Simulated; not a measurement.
# Li2ThN2: checks on the settings of a gradient run, part 2 of 3

More tests of how the quadrupolar parameters of Li2ThN2 respond to changes of cell, atoms or settings. The cell is a structure deposited in the COD. Its positions were relaxed in an earlier run. Planned: a check of shift; a check of method with width; a check of ecutrho_ratio with width with method; a check of method with width.

DFT, PBE, plane-wave PAW, default files, scalar-relativistic, as far as a step names no other. Earlier steps stand in the parts before.

### Step 4. Trying other settings (basis.ecutrho_ratio = 12, scf.occupations.width removed, scf.occupations.method = tetrahedron_uncorrected)

Input file input.yaml:

```yaml
crystal:
  lattice:
    - [6.397999769, 0.0, 0.0]
    - [-3.1989998845, 5.5408303334, 0.0]
    - [0.0, 0.0, 5.547]
  atoms:
    - { symbol: Li, position: [0.3677245144, 0.0570115433, 0.5898747549] }
    - { symbol: Li, position: [0.9429884567, 0.3107129712, 0.5898747549] }
    - { symbol: Li, position: [0.6892870288, 0.6322754856, 0.5898747549] }
    - { symbol: Li, position: [0.6322754856, 0.9429884567, 0.4101252451] }
    - { symbol: Li, position: [0.0570115433, 0.6892870288, 0.4101252451] }
    - { symbol: Li, position: [0.3107129712, 0.3677245144, 0.4101252451] }
    - { symbol: Th, position: [0.0, 0.0, 0.0] }
    - { symbol: Th, position: [0.3333333333, 0.6666666667, -0.0281569199] }
    - { symbol: Th, position: [0.6666666667, 0.3333333333, 1.0281569199] }
    - { symbol: "N", position: [0.3301992961, -0.0115775648, 0.2275160691] }
    - { symbol: "N", position: [1.0115775648, 0.341776861, 0.2275160691] }
    - { symbol: "N", position: [0.658223139, 0.6698007039, 0.2275160691] }
    - { symbol: "N", position: [0.6698007039, 1.0115775648, 0.7724839309] }
    - { symbol: "N", position: [-0.0115775648, 0.658223139, 0.7724839309] }
    - { symbol: "N", position: [0.341776861, 0.3301992961, 0.7724839309] }
kpoints:
  mp_grid: { grid: [5, 5, 5] }
scf:
  occupations: { method: tetrahedron_uncorrected }
hamiltonian:
  xc: pbe
  pseudopotentials: { kind: paw }
output:
  forces: true
  stress: true
  populations: true
  efg:
    quadrupole_moments_barn: { Li: -0.0401, "N": 0.02044 }
    contact_densities: true
basis:
  ecutrho_ratio: 12
```

Started as:

```
> dft run input.yaml --threads 1 --pin off --max-ram 3072MiB --backend cpu --events-out ev --progress --plain --runs-dir out
```

What it wrote:

```text
Warning: RAYON_NUM_THREADS=1 ignored (pool sized by the plan → 1); use --threads N
Th: projections on atomic orbitals take those of the free atom [Xe 4f14 5d10] 5f0 6s2 6p6 6d2 7s2, of charge +0.00 (hamiltonian.pseudopotentials.projection_atoms); the dataset's partial waves leave at most 9.8e-5 of an orbital's norm unspanned inside its sphere
band count auto-derived: 58 (N_el = 84.0; filled up to band 42; 57 by the electrons, moments and atoms)
Th: output.efg is read without spin–orbit coupling, which moves field gradients at and beside such atoms by some per cent and up to a factor of two; PAW files take it under magnetization.noncollinear and magnetization.spin_orbit
Engine: dft, aarch64-unknown-linux-gnu
Pseudopotentials: kind: paw
Pseudopotential: Li, paw, valence charge 3, recommended cutoff 420 eV (normal), Li.paw
Pseudopotential: Th, paw, valence charge 12, recommended cutoff 420 eV (normal), Th.paw
Pseudopotential: N, paw, valence charge 5, recommended cutoff 420 eV (normal), N.paw
Functional definition: PBE
  parameter kappa = 0.804
  parameter beta = 0.06672455060314922
  exchange = pbe_x(kappa = kappa, mu = beta*pi^2/3)
  correlation = pbe_c(beta = beta)
Crystal: 15 atoms, lattice volume = 196.642 Å³
Basis set: ecut = 420 eV, 3871 PW (Γ), exchange–correlation on 150×150×144 points (8 copies of the dense FFT grid, shifted against one another)
Bands: 58, of which v1, the nominal top of the filled ones, is band 42 counted from 1 (41 counted from 0)
Symmetry: 6 space group operations
Space group: P-3 (ITA 147), of the structure as read, at distance tolerance 5.8e-5 Å
k-points: 23 of 125
Non-local potential: Li, projectors of the file, l = 0: 3, l = 1: 2, l = 2: 1
Non-local potential: Th, projectors of the file, l = 0: 3, l = 1: 2, l = 2: 2, l = 3: 3
Non-local potential: N, projectors of the file, l = 0: 2, l = 1: 2, l = 2: 1
PAW form: soft (Blöchl's): semilocal exchange-correlation on the pseudo side does not see the compensation charge
PAW one-centre angular grid: Li, 110 points (default); XC on 64 Gauss nodes
PAW one-centre angular grid: Th, 590 points (default); XC on 64 Gauss nodes
PAW one-centre angular grid: N, 110 points (default); XC on 64 Gauss nodes
Initial density: superposition of atomic densities (neutral atoms: chi_scale 0, normalization atom), corrected by the library's trained network
Initial wavefunctions: pseudopotential atomic-orbital guess
Functional: x = pbe(κ = 0.804, μ = 0.2195149727645171), c = pbe(β = 0.06672455060314922)
SCF iter   1: F=—  HF=-43249.024154 eV  |F-HF|=—  |Δ(HF+E_count)|=         —  Δρ=2.22e-3  dr2=9.43e-3  ethr=1.77e-3  ⟨swp⟩=8.7  Hψ=5700  notcnv=0  defer=22
preconditioner: auto → Resta (q_TF=auto, 2.368 Å⁻¹)  ε∞=4.7  [insulator: Δε(μ)=2.192 eV  Ē_g=11.155 eV  n_scr=46 (ndim 8)  ℏωp=21.5 eV  f_vac=0.000  ε∞_Penn≈4.7]
SCF iter   2: F=—  HF=-43249.020876 eV  |F-HF|=—  |Δ(HF+E_count)|=   3.28e-3  Δρ=1.16e-3  dr2=2.54e-3  ethr=1.12e-5  ⟨swp⟩=2.8  Hψ=2380  notcnv=0  defer=232
SCF iter   3: F=—  HF=-43249.021631 eV  |F-HF|=—  |Δ(HF+E_count)|=   7.55e-4  Δρ=5.52e-4  dr2=7.06e-4  ethr=3.02e-6  ⟨swp⟩=3.0  Hψ=1775  notcnv=0  defer=232
SCF iter   4: F=—  HF=-43249.021569 eV  |F-HF|=—  |Δ(HF+E_count)|=   6.27e-5  Δρ=1.39e-4  dr2=2.96e-5  ethr=8.40e-7  ⟨swp⟩=2.8  Hψ=1828  notcnv=0  defer=232
SCF iter   5: F=—  HF=-43249.021458 eV  |F-HF|=—  |Δ(HF+E_count)|=   1.11e-4  Δρ=4.28e-5  dr2=5.97e-6  ethr=3.52e-8  ⟨swp⟩=3.0  Hψ=2078  notcnv=0  defer=232
SCF iter   6: F=—  HF=-43249.021459 eV  |F-HF|=—  |Δ(HF+E_count)|=   8.34e-7  Δρ=1.22e-5  dr2=5.13e-7  ethr=7.11e-9  ⟨swp⟩=2.4  Hψ=1667  notcnv=0  defer=232
SCF iter   7: F=-43249.021459 eV  HF=-43249.021459 eV  |F-HF|=1.17e-8  |Δ(HF+E_count)|=   1.13e-7  Δρ=3.55e-6  dr2=4.60e-8  ethr=1.19e-10  ⟨swp⟩=8.7  Hψ=5564  notcnv=0
SCF 1 converged in 7 iterations: F = -43249.021459 eV  dr2 = 4.60e-8
SCF converged after 7 iterations
Free energy (F): -43249.021459 eV
Harris-Foulkes:  -43249.021459 eV  (|F-HF|=1.17e-8)
Internal energy: -43249.021459 eV  (E = F + TS)
E sigma→0 (E₀):  -43249.021459 eV
Fermi energy:    9.413725 eV
--- Per-component energies (eV) ---
  E_band       = -446.605096
  E_kinetic    = 1597.099275
  E_local      = -2999.035585  (includes V_loc(G=0)·N_el)
  E_nonlocal   = 552.356294
  E_hartree    = 906.753016
  E_xc         = -1599.157683
  E_vxc        = -1083.343972  (∫ρ·V_xc dr)
  E_paw        = -37033.230865  (= ΣΔE_a)
  E_vpaw       = -327.181636  (= ΣTr[D̂ρ^β])
  E_aug_tail   = 0.000003  (compensation charges beyond the density's cutoff)
  E_ewald      = -4673.805912
  E_smearing   = -0.000000  (= −TS)
  E_closure    = 0.000000  (closes the sum)
  Σ components = -43249.021459   (vs F -43249.021459, Δ=0.00e0)
--- Forces (eV/Å), atoms counted from 1 ---
  atom   1  Li    -0.00552659    -0.00731670    -0.00860321
  atom   2  Li     0.00909974    -0.00112782    -0.00860321
  atom   3  Li    -0.00357315     0.00844452    -0.00860321
  atom   4  Li     0.00552659     0.00731670     0.00860321
  atom   5  Li    -0.00909974     0.00112782     0.00860321
  atom   6  Li     0.00357315    -0.00844452     0.00860321
  atom   7  Th     0.00000000     0.00000000     0.00000000
  atom   8  Th     0.00000000     0.00000000    -0.00596061
  atom   9  Th    -0.00000000    -0.00000000     0.00596061
  atom  10  N      0.01734257     0.00472219     0.00137083
  atom  11  N     -0.01276083     0.01265801     0.00137083
  atom  12  N     -0.00458175    -0.01738020     0.00137083
  atom  13  N     -0.01734257    -0.00472219    -0.00137083
  atom  14  N      0.01276083    -0.01265801    -0.00137083
  atom  15  N      0.00458175     0.01738020    -0.00137083
  max |Σ_I F_I| component: 3.47e-18 eV/Å
--- Stress (GPa, compression-positive) ---
        0.774809      -0.000000      -0.000000
        0.000000       0.774809      -0.000000
       -0.000000       0.000000      -0.724468
  P = ⅓ Tr σ = 0.2751 GPa (2.751 kbar)
--- PAW observables at the nuclei: V_zz in 10²¹ V/m², potentials from the cell's mean, atoms counted from 1 ---
  atom   1  Li V_zz =    +0.245494   η = 0.9891   by run symmetry: allowed   C_q = -0.2380 MHz
            electrostatic potential = -174.515787 V   contact ρ = 94.667095 e/Å³
  atom   2  Li V_zz =    +0.245494   η = 0.9891   by run symmetry: allowed   C_q = -0.2380 MHz
            electrostatic potential = -174.515787 V   contact ρ = 94.667095 e/Å³
  atom   3  Li V_zz =    +0.245494   η = 0.9891   by run symmetry: allowed   C_q = -0.2380 MHz
            electrostatic potential = -174.515787 V   contact ρ = 94.667093 e/Å³
  atom   4  Li V_zz =    +0.245494   η = 0.9891   by run symmetry: allowed   C_q = -0.2380 MHz
            electrostatic potential = -174.515787 V   contact ρ = 94.667095 e/Å³
  atom   5  Li V_zz =    +0.245494   η = 0.9891   by run symmetry: allowed   C_q = -0.2380 MHz
            electrostatic potential = -174.515787 V   contact ρ = 94.667095 e/Å³
  atom   6  Li V_zz =    +0.245494   η = 0.9891   by run symmetry: allowed   C_q = -0.2380 MHz
            electrostatic potential = -174.515787 V   contact ρ = 94.667093 e/Å³
  atom   7  Th V_zz =   +32.911408   η = 0.0000   by run symmetry: allowed
            electrostatic potential = -20415.739409 V   contact ρ = 31074703.570824 e/Å³
  atom   8  Th V_zz =   +35.166297   η = 0.0000   by run symmetry: allowed
            electrostatic potential = -20415.978529 V   contact ρ = 31074709.846672 e/Å³
  atom   9  Th V_zz =   +35.166297   η = 0.0000   by run symmetry: allowed
            electrostatic potential = -20415.978529 V   contact ρ = 31074709.846672 e/Å³
  atom  10  N  V_zz =    -1.129923   η = 0.5440   by run symmetry: allowed   C_q = -0.5584 MHz
            electrostatic potential = -519.264846 V   contact ρ = 1416.146968 e/Å³
  atom  11  N  V_zz =    -1.129923   η = 0.5440   by run symmetry: allowed   C_q = -0.5584 MHz
            electrostatic potential = -519.264846 V   contact ρ = 1416.146968 e/Å³
  atom  12  N  V_zz =    -1.129923   η = 0.5440   by run symmetry: allowed   C_q = -0.5584 MHz
            electrostatic potential = -519.264846 V   contact ρ = 1416.146968 e/Å³
  atom  13  N  V_zz =    -1.129923   η = 0.5440   by run symmetry: allowed   C_q = -0.5584 MHz
            electrostatic potential = -519.264846 V   contact ρ = 1416.146968 e/Å³
  atom  14  N  V_zz =    -1.129923   η = 0.5440   by run symmetry: allowed   C_q = -0.5584 MHz
            electrostatic potential = -519.264846 V   contact ρ = 1416.146968 e/Å³
  atom  15  N  V_zz =    -1.129923   η = 0.5440   by run symmetry: allowed   C_q = -0.5584 MHz
            electrostatic potential = -519.264846 V   contact ρ = 1416.146968 e/Å³
--- Band table (eV; the first three rows and the last of 23) ---
  k-point 0: bands = ["-35.1862", "-35.1280", "-35.1280", "-35.1227", "-35.1227", "-35.0724", "-28.0227", "-27.8471", "-27.7853", "-7.1977", "-7.1977", "-7.1585", "-7.1585", "-7.1411", "-6.1514", "-6.1125", "-5.4477", "-5.4477", "-2.9868", "-1.6505", "-1.6505", "-1.5999", "-1.5999", "-0.9041", "5.9057", "6.6690", "6.7027", "7.1104", "7.1104", "7.2853", "7.2853", "7.3448", "7.3448", "8.3240", "8.3560", "8.3560", "8.3717", "8.3717", "8.7819", "8.7819", "9.3141", "9.4137", "11.7656", "11.8913", "12.4255", "12.7741", "13.0001", "13.0001", "13.0276", "13.0276", "13.8105", "13.8105", "13.9629", "13.9629", "14.0306", "14.0772", "14.0772", "14.0800"]
  k-point 1: bands = ["-35.1861", "-35.1280", "-35.1280", "-35.1227", "-35.1227", "-35.0725", "-28.0227", "-27.8471", "-27.7853", "-7.1980", "-7.1980", "-7.1582", "-7.1582", "-7.1499", "-6.1593", "-6.1203", "-5.4474", "-5.4474", "-2.9570", "-1.6603", "-1.6603", "-1.5975", "-1.5975", "-0.9303", "6.0709", "6.8977", "6.9315", "7.1568", "7.1568", "7.3531", "7.3531", "7.4242", "7.4242", "8.0357", "8.2833", "8.2833", "8.3226", "8.3226", "8.7296", "8.7296", "9.1435", "9.1847", "11.8737", "12.0585", "12.4537", "12.9843", "12.9843", "13.0043", "13.0043", "13.0099", "13.7548", "13.7548", "13.8197", "13.8690", "13.8929", "13.8929", "14.0799", "14.0799"]
  k-point 2: bands = ["-35.1860", "-35.1280", "-35.1280", "-35.1227", "-35.1227", "-35.0725", "-28.0227", "-27.8471", "-27.7852", "-7.1985", "-7.1985", "-7.1639", "-7.1579", "-7.1579", "-6.1721", "-6.1330", "-5.4470", "-5.4470", "-2.9074", "-1.6740", "-1.6740", "-1.5957", "-1.5957", "-0.9746", "6.5473", "7.2162", "7.2162", "7.3475", "7.4108", "7.4536", "7.5339", "7.5339", "7.5779", "7.5779", "8.1102", "8.1102", "8.2113", "8.2113", "8.6562", "8.6562", "8.6607", "8.7523", "12.2157", "12.3829", "12.5631", "12.9323", "12.9323", "12.9832", "12.9832", "13.1124", "13.2958", "13.6316", "13.6316", "13.7516", "13.8278", "13.8278", "14.0820", "14.0820"]
  k-point 22: bands = ["-35.1644", "-35.1618", "-35.1511", "-35.1010", "-35.0911", "-35.0906", "-27.9950", "-27.8409", "-27.8208", "-7.6723", "-7.2537", "-7.2214", "-6.6115", "-6.5747", "-6.3334", "-5.8299", "-5.8082", "-5.7640", "-2.6847", "-2.2072", "-2.2017", "-1.1997", "-1.1802", "-0.8117", "6.1653", "6.4964", "6.5341", "6.8373", "6.8742", "6.9736", "7.4385", "7.4470", "7.4982", "8.1596", "8.1655", "8.4521", "8.7413", "8.7732", "8.8844", "8.9510", "9.0603", "9.1476", "12.0393", "12.3388", "12.3766", "12.6081", "12.7317", "12.9007", "13.3515", "13.4332", "13.4885", "13.6348", "13.7508", "13.7717", "13.9985", "14.0313", "14.0501", "14.1329"]
--- Löwdin populations: 15 sites ---
  site symbol       q [e]
     0     Li      2.3293
     1     Li      2.3293
     2     Li      2.3293
     3     Li      2.3293
     4     Li      2.3293
     5     Li      2.3293
     6     Th     11.3506
     7     Th     11.4256
     8     Th     11.4256
     9      N      5.8712
    10      N      5.8712
    11      N      5.8712
    12      N      5.8712
    13      N      5.8712
    14      N      5.8712
  spilling = 0.007089 (of n_electrons = 84.000000)
```

Run time: 24 s. Hardware: 1 thread of Arm Neoverse V2, shared host; peak memory 0.96 GiB.

State: gap on the mesh 2.21 eV, largest force 0.018 eV/Å, pressure 0.3 GPa.

Beside the values of step 1 (V_zz in 10²¹ V/m²):

```csv
site,atoms,"V_zz, PBE relaxed","V_zz, new settings","η, PBE relaxed","η, new settings"
Li,"1, 2, 3, …",0.25,0.25,0.99,0.99
Th7,7,32.9,32.9,0.00,0.00
Th8,"8, 9",35.2,35.2,0.00,0.00
N,"10, 11, 12, …",-1.13,-1.13,0.54,0.54
```

The sizes of the gradients above 0.15 moved by less than 0.1 % at any site. The free energy stayed within 0.1 meV/atom.

(Part 2 of 3 ends here.)
